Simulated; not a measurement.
# MnPt: a sublattice displacement scan

The task, for MnPt: measure how stiffly every Mn atom is held.

Computed with an electronic-structure code (DFT PBEsol, scalar-relativistic, plane waves, PAW, unless a step's input says otherwise).

## Step 1: The structure to begin with

It takes space group P4/mmm (No. 123, tetragonal). Conventional cell: a = 2.830 Å, b = 2.830 Å, c = 3.660 Å, α = 90.00°, β = 90.00°, γ = 90.00°. Mn (site symmetry 4/mmm) is surrounded by 8 Pt at 2.71 Å and 4 Mn at 2.83 Å. Pt (site symmetry 4/mmm) has 8 Mn at 2.71 Å and 4 Pt at 2.83 Å as nearest neighbours.

Structure file:

```cif
data_structure
_symmetry_space_group_name_H-M 'P 1'
_symmetry_Int_Tables_number 1
_cell_length_a 2.8300
_cell_length_b 2.8300
_cell_length_c 3.6600
_cell_angle_alpha 90.000
_cell_angle_beta 90.000
_cell_angle_gamma 90.000
_cell_volume 29.31
loop_
_atom_site_label
_atom_site_type_symbol
_atom_site_fract_x
_atom_site_fract_y
_atom_site_fract_z
_atom_site_occupancy
Mn1 Mn 0.00000 0.00000 0.00000 1
Pt1 Pt 0.50000 0.50000 0.50000 1
```

The cell is taken as given, not relaxed at this level.

## Step 2: The undisturbed cell

Contents of input.yaml:

```yaml
crystal:
  lattice:
    - [2.83, 0.0, 0.0]
    - [0.0, 2.83, 0.0]
    - [0.0, 0.0, 3.66]
  atoms:
    - { symbol: Mn, position: [0.0, 0.0, 0.0], spin: 4.02 }
    - { symbol: Pt, position: [0.5, 0.5, 0.5], spin: 0.41 }
basis:
  ecutwfc: 420
kpoints:
  mp_grid: { grid: [16, 16, 14] }
hamiltonian:
  xc: pbesol
scf:
  occupations: { method: gaussian, width: 0.15 }
output:
  forces: true
  stress: true
  eigenvalues: true
  populations: true
  write_density: true
  write_potential: true
  elf: true
  volumetric_format: npy
magnetization:
  spin_polarized: true
```

Started as:

```
dft run input.yaml --threads 1 --pin off --max-ram 2560MiB --backend cpu --events-out ev --progress --plain --runs-dir out
```

What it wrote (excerpt; [...] marks lines left out):

```text
Warning: RAYON_NUM_THREADS=1 ignored (pool sized by the plan → 1); use --threads N
[...]
Pseudopotentials: kind: paw
Pseudopotential: Mn, paw, valence charge 15, recommended cutoff 420 eV (normal), Mn.paw
Pseudopotential: Pt, paw, valence charge 18, recommended cutoff 420 eV (normal), Pt.paw
Functional definition: PBEsol
[...]
Crystal: 2 atoms, lattice volume = 29.313 Å³
Basis set: ecut = 420 eV, 545 PW (Γ), exchange–correlation on 40×40×50 points (8 copies of the dense FFT grid, shifted against one another)
Bands: 23, of which v1, the nominal top of the filled ones, is band 17 counted from 1 (16 counted from 0)
Symmetry: 16 space group operations
Space group: P4/mmm (ITA 123), of the structure as read, at distance tolerance 3.1e-5 Å
Magnetic group: BNS 123.339 (UNI 999), of the structure as read, at distance tolerance 3.1e-5 Å
k-points: 360 of 3584
[...]
Starting moments: Σ|m| = 4.43 μB on 2 of 2 sites
[...]
SCF iter   1: F=—  HF=-16253.031301 eV  |F-HF|=—  |Δ(HF+E_count)|=         —  Δρ=4.34e-2 (↑4.15e-2 ↓4.34e-2)  dr2=2.16e0  dr2_m=5.01e-2  M=3.962 μB ∫|m|=3.990 μB  β_m=0.30  ethr=3.10e-3  ⟨swp⟩=4.2  Hψ=59902  notcnv=0
[...]
SCF iter  11: F=-16253.007177 eV  HF=-16253.007177 eV  |F-HF|=2.24e-10  |Δ(HF+E_count)|=  3.91e-10  Δρ=6.28e-7 (↑6.04e-7 ↓6.28e-7)  dr2=3.12e-10  dr2_m=1.30e-11  M=4.154 μB ∫|m|=4.229 μB  ethr=3.08e-12  ⟨swp⟩=7.7  Hψ=93704  notcnv=0
[...]
the search or the solves at the SCF's close seem to have found levels that the self-consistency loop had missed (the run counts 1). By its estimate they hold under 1e-12 electrons; where the run keeps them, the occupations were computed again with them
SCF converged after 11 iterations
Magnetization: 4.1542 μB (18.5771 up, 14.4229 down)
Absolute magnetization: 4.2297 μB (∫|ρ↑−ρ↓|, with the PAW one-centre terms)
Spin contamination: 0.0919 ħ² per cell (⟨S²⟩ above its minimum at these occupations)
Per-site moments (μB) at R_I (Å): [(3.702560126171056, 1.1185787683205417), (0.3603279986610416, 1.1185787683205417)]
Free energy (F): -16253.007177 eV
[...]
E sigma→0 (E₀):  -16252.999290 eV
Entropy (-TS):   -0.015774 eV (-7.887 meV/atom)
Fermi energy:    19.244802 eV
[...]
--- Forces (eV/Å), atoms counted from 1 ---
  atom   1  Mn     0.00000000     0.00000000     0.00000000
  atom   2  Pt     0.00000000     0.00000000     0.00000000
[...]
--- Stress (GPa, compression-positive) ---
       -2.750127       0.000000       0.000000
        0.000000      -2.750127       0.000000
        0.000000       0.000000      -6.975908
  P = ⅓ Tr σ = -4.1587 GPa (-41.587 kbar)
--- Band table (eV; the first three rows and the last of 720) ---
  k-point 0 ↑: bands = ["-79.2899", "-61.4522", "-33.4799", "-33.4060", "-33.4060", "-30.2852", "-30.2718", "-30.2718", "9.8801", "13.1975", "13.3683", "15.9771", "15.9771", "16.6632", "17.2981", "17.9466", "18.8501", "19.1801", "19.1801", "22.0876", "29.4983", "29.6290", "29.6290"]
[...]
--- Löwdin populations: 2 sites ---
  site symbol       q [e]    m [muB]
     0     Mn     14.5222     3.8617
     1     Pt     18.0968     0.3462
  spilling = 0.011548 (of n_electrons = 33.000000)
```

It took 44 s on 1 thread of Arm Neoverse V1, shared host; peak memory 0.61 GiB.

Per atom:

| atom | moment in the atom's sphere (μB) | Löwdin electrons |
| --- | --- | --- |
| Mn1 | 3.70 | 14.52 |
| Pt2 | 0.36 | 18.10 |

The Löwdin counts miss 0.38 of the 33 electrons, which the atomic orbitals do not span, so they are no charges.

Density in a lattice plane of the grid's cell (edges 2.83 and 3.66 Å, at 0.000 of the third edge), which holds Mn.

Values in e/Å³, 12 rows by 10 columns:
```
16.80 10.67  2.91  0.65  0.23  0.20  0.23  0.65  2.91 10.67
 3.88  2.56  0.89  0.36  0.23  0.21  0.23  0.36  0.89  2.56
 0.60  0.48  0.32  0.26  0.24  0.24  0.24  0.26  0.32  0.48
 0.20  0.20  0.22  0.25  0.27  0.28  0.27  0.25  0.22  0.20
 0.15  0.17  0.20  0.26  0.32  0.33  0.32  0.26  0.20  0.17
 0.14  0.16  0.20  0.27  0.33  0.35  0.33  0.27  0.20  0.16
 0.15  0.17  0.20  0.26  0.32  0.33  0.32  0.26  0.20  0.17
 0.20  0.20  0.22  0.25  0.27  0.28  0.27  0.25  0.22  0.20
 0.60  0.48  0.32  0.26  0.24  0.24  0.24  0.26  0.32  0.48
 3.88  2.56  0.89  0.36  0.23  0.21  0.23  0.36  0.89  2.56
16.80 10.67  2.91  0.65  0.23  0.20  0.23  0.65  2.91 10.67
28.48 18.00  4.74  0.90  0.24  0.19  0.24  0.90  4.74 18.00
```
Columns run along the first of these edges and rows up along the second, over one cell in 10 and 12 even steps from the bottom left corner. Atoms in the plane (fractional): Mn at (0.00, 0.00).

ELF in the same plane.

Ten even steps from ' ' (0.12) to '@' (0.90):
```
@@@@%%**==..              ..==**%%@@
%%##**++--..    ......    ..--++**##
**++==--..    ....::....    ..--==++
::::....    ....::::::....    ....::
          ....::::::::::....        
        ....::::::::::::::....      
      ....::::::::::::::::::....    
      ....::::::::::::::::::....    
    ......::::::::::::::::::......  
    ......::::::::::::::::::......  
    ......::::::::::::::::::......  
      ....::::::::::::::::::....    
      ....::::::::::::::::::....    
        ....::::::::::::::....      
          ....::::::::::....        
::::....    ....::::::....    ....::
**++==--..    ....::....    ..--==++
%%##**++--..    ......    ..--++**##
@@@@%%**==..              ..==**%%@@
@@@@%%##==::              ::==##%%@@
```
Columns run along the first of these edges and rows up along the second, over one cell in 18 and 20 even steps from the bottom left corner. Atoms in the plane (fractional): Mn at (0.00, 0.00).

Both are smooth fields of the valence electrons: close to the nuclei they are not physical.

Spin density (up less down) in a lattice plane of the grid's cell (edges 2.83 and 3.66 Å, at 0.000 of the third edge), which holds Mn.

Values in e/Å³, 12 rows by 10 columns:
```
 4.46  2.72  0.81  0.24  0.07  0.04  0.07  0.24  0.81  2.72
 1.17  0.75  0.28  0.10  0.03  0.02  0.03  0.10  0.28  0.75
 0.25  0.19  0.09  0.03  0.00  0.00  0.00  0.03  0.09  0.19
 0.05  0.04  0.02  0.00 -0.01 -0.01 -0.01  0.00  0.02  0.04
 0.01  0.00  0.00 -0.01 -0.01 -0.01 -0.01 -0.01  0.00  0.00
 0.00  0.00 -0.01 -0.01 -0.01 -0.01 -0.01 -0.01 -0.01  0.00
 0.01  0.00  0.00 -0.01 -0.01 -0.01 -0.01 -0.01  0.00  0.00
 0.05  0.04  0.02  0.00 -0.01 -0.01 -0.01  0.00  0.02  0.04
 0.25  0.19  0.09  0.03  0.00  0.00  0.00  0.03  0.09  0.19
 1.17  0.75  0.28  0.10  0.03  0.02  0.03  0.10  0.28  0.75
 4.46  2.72  0.81  0.24  0.07  0.04  0.07  0.24  0.81  2.72
 7.75  4.78  1.36  0.35  0.09  0.05  0.09  0.35  1.36  4.78
```
Columns run along the first of these edges and rows up along the second, over one cell in 10 and 12 even steps from the bottom left corner. Atoms in the plane (fractional): Mn at (0.00, 0.00).

The reference gives a free energy of -16253.0072 eV, pressure -4.16 GPa, largest force 0.000 eV/Å and gap on the mesh none (metal).

## Step 3: The scan: a sublattice displacement scan

Every Mn atom is moved by x along the Cartesian unit vector (-0.522, -0.522, -0.675); the cell and all other atoms stay fixed. Forces below are components along that vector, summed over the moved atoms.

## Step 4: At x = -0.300 Å

Changes to input.yaml since step 2:

```diff
@@ -6,3 +6,3 @@
   atoms:
-    - { symbol: Mn, position: [0.0, 0.0, 0.0], spin: 4.02 }
+    - { symbol: Mn, position: [0.055315729, 0.055315729, 0.055315729], spin: 4.02 }
     - { symbol: Pt, position: [0.5, 0.5, 0.5], spin: 0.41 }
@@ -21,6 +21,2 @@
   populations: true
-  write_density: true
-  write_potential: true
-  elf: true
-  volumetric_format: npy
 magnetization:
```

Started as:

```
dft run input.yaml --threads 1 --pin off --max-ram 2560MiB --backend cpu --events-out ev --progress --plain --runs-dir out
```

What it wrote (excerpt; [...] marks lines left out):

```text
Warning: RAYON_NUM_THREADS=1 ignored (pool sized by the plan → 1); use --threads N
[...]
Pseudopotentials: kind: paw
Pseudopotential: Mn, paw, valence charge 15, recommended cutoff 420 eV (normal), Mn.paw
Pseudopotential: Pt, paw, valence charge 18, recommended cutoff 420 eV (normal), Pt.paw
Functional definition: PBEsol
[...]
Crystal: 2 atoms, lattice volume = 29.313 Å³
Basis set: ecut = 420 eV, 545 PW (Γ), exchange–correlation on 40×40×50 points (8 copies of the dense FFT grid, shifted against one another)
Bands: 23, of which v1, the nominal top of the filled ones, is band 17 counted from 1 (16 counted from 0)
Symmetry: 2 space group operations
Space group: Cm (ITA 8), of the structure as read, at distance tolerance 3.1e-5 Å
Magnetic group: BNS 8.32 (UNI 39), of the structure as read, at distance tolerance 3.1e-5 Å
k-points: 962 of 3584 (time reversal used)
[...]
Absolute magnetization: 4.2166 μB (∫|ρ↑−ρ↓|, with the PAW one-centre terms)
Spin contamination: 0.0861 ħ² per cell (⟨S²⟩ above its minimum at these occupations)
Per-site moments (μB) at R_I (Å): [(3.5238206299376467, 0.994828768293396), (0.3870910244630442, 0.994828768293396)]
Free energy (F): -16252.735159 eV
[...]
E sigma→0 (E₀):  -16252.727409 eV
Entropy (-TS):   -0.015501 eV (-7.750 meV/atom)
Fermi energy:    19.300700 eV
[...]
--- Forces (eV/Å), atoms counted from 1 ---
  atom   1  Mn    -0.80481303    -0.80481303    -1.69971542
  atom   2  Pt     0.80482140     0.80482140     1.69972311
[...]
--- Stress (GPa, compression-positive) ---
        3.102163       1.384930       3.865984
        1.384930       3.102163       3.865984
        3.865984       3.865984       0.527703
  P = ⅓ Tr σ = 2.2440 GPa (22.440 kbar)
--- Band table (eV; the first three rows and the last of 1924) ---
[... band rows left out ...]
[...]
--- Löwdin populations: 2 sites ---
  site symbol       q [e]    m [muB]
     0     Mn     14.5461     3.8106
     1     Pt     18.0804     0.3870
  spilling = 0.011317 (of n_electrons = 33.000000)
```

Wall time 3.5 min (1 thread of Arm Neoverse V1, shared host); peak memory 1.3 GiB.

By site:

```csv
atom,moment in the atom's sphere (μB),Löwdin electrons
Mn1,3.52,14.55
Pt2,0.39,18.08
```

The Löwdin counts miss 0.37 of the 33 electrons, which the atomic orbitals do not span, so they are no charges.

## Step 5: At x = 0.225 Å

Changes to input.yaml since step 4:

```diff
@@ -6,3 +6,3 @@
   atoms:
-    - { symbol: Mn, position: [0.055315729, 0.055315729, 0.055315729], spin: 4.02 }
+    - { symbol: Mn, position: [-0.0414867967, -0.0414867967, -0.0414867967], spin: 4.02 }
     - { symbol: Pt, position: [0.5, 0.5, 0.5], spin: 0.41 }
```

Started as:

```
dft run input.yaml --threads 1 --pin off --max-ram 2560MiB --backend cpu --events-out ev --progress --plain --runs-dir out
```

What it wrote (excerpt; [...] marks lines left out):

```text
Warning: RAYON_NUM_THREADS=1 ignored (pool sized by the plan → 1); use --threads N
[...]
Pseudopotentials: kind: paw
Pseudopotential: Mn, paw, valence charge 15, recommended cutoff 420 eV (normal), Mn.paw
Pseudopotential: Pt, paw, valence charge 18, recommended cutoff 420 eV (normal), Pt.paw
Functional definition: PBEsol
[...]
Crystal: 2 atoms, lattice volume = 29.313 Å³
Basis set: ecut = 420 eV, 545 PW (Γ), exchange–correlation on 40×40×50 points (8 copies of the dense FFT grid, shifted against one another)
Bands: 23, of which v1, the nominal top of the filled ones, is band 17 counted from 1 (16 counted from 0)
Symmetry: 2 space group operations
Space group: Cm (ITA 8), of the structure as read, at distance tolerance 3.1e-5 Å
Magnetic group: BNS 8.32 (UNI 39), of the structure as read, at distance tolerance 3.1e-5 Å
k-points: 962 of 3584 (time reversal used)
[...]
Absolute magnetization: 4.2302 μB (∫|ρ↑−ρ↓|, with the PAW one-centre terms)
Spin contamination: 0.0884 ħ² per cell (⟨S²⟩ above its minimum at these occupations)
Per-site moments (μB) at R_I (Å): [(3.587899294778674, 1.0257662684120403), (0.37906252986153016, 1.0257662684120403)]
Free energy (F): -16252.860389 eV
[...]
E sigma→0 (E₀):  -16252.852773 eV
Entropy (-TS):   -0.015232 eV (-7.616 meV/atom)
Fermi energy:    19.275819 eV
[...]
--- Forces (eV/Å), atoms counted from 1 ---
  atom   1  Mn     0.54817633     0.54817633     1.18753850
  atom   2  Pt    -0.54818608    -0.54818608    -1.18754442
[...]
--- Stress (GPa, compression-positive) ---
        0.618465       0.687397       2.086849
        0.687397       0.618465       2.086849
        2.086849       2.086849      -2.840649
  P = ⅓ Tr σ = -0.5346 GPa (-5.346 kbar)
--- Band table (eV; the first three rows and the last of 1924) ---
[... band rows left out ...]
[...]
--- Löwdin populations: 2 sites ---
  site symbol       q [e]    m [muB]
     0     Mn     14.5345     3.8387
     1     Pt     18.0890     0.3714
  spilling = 0.011409 (of n_electrons = 33.000000)
```

It took 3.5 min on 1 thread of Arm Neoverse V1, shared host; peak memory 1.3 GiB.

[end of part 1 of 2]
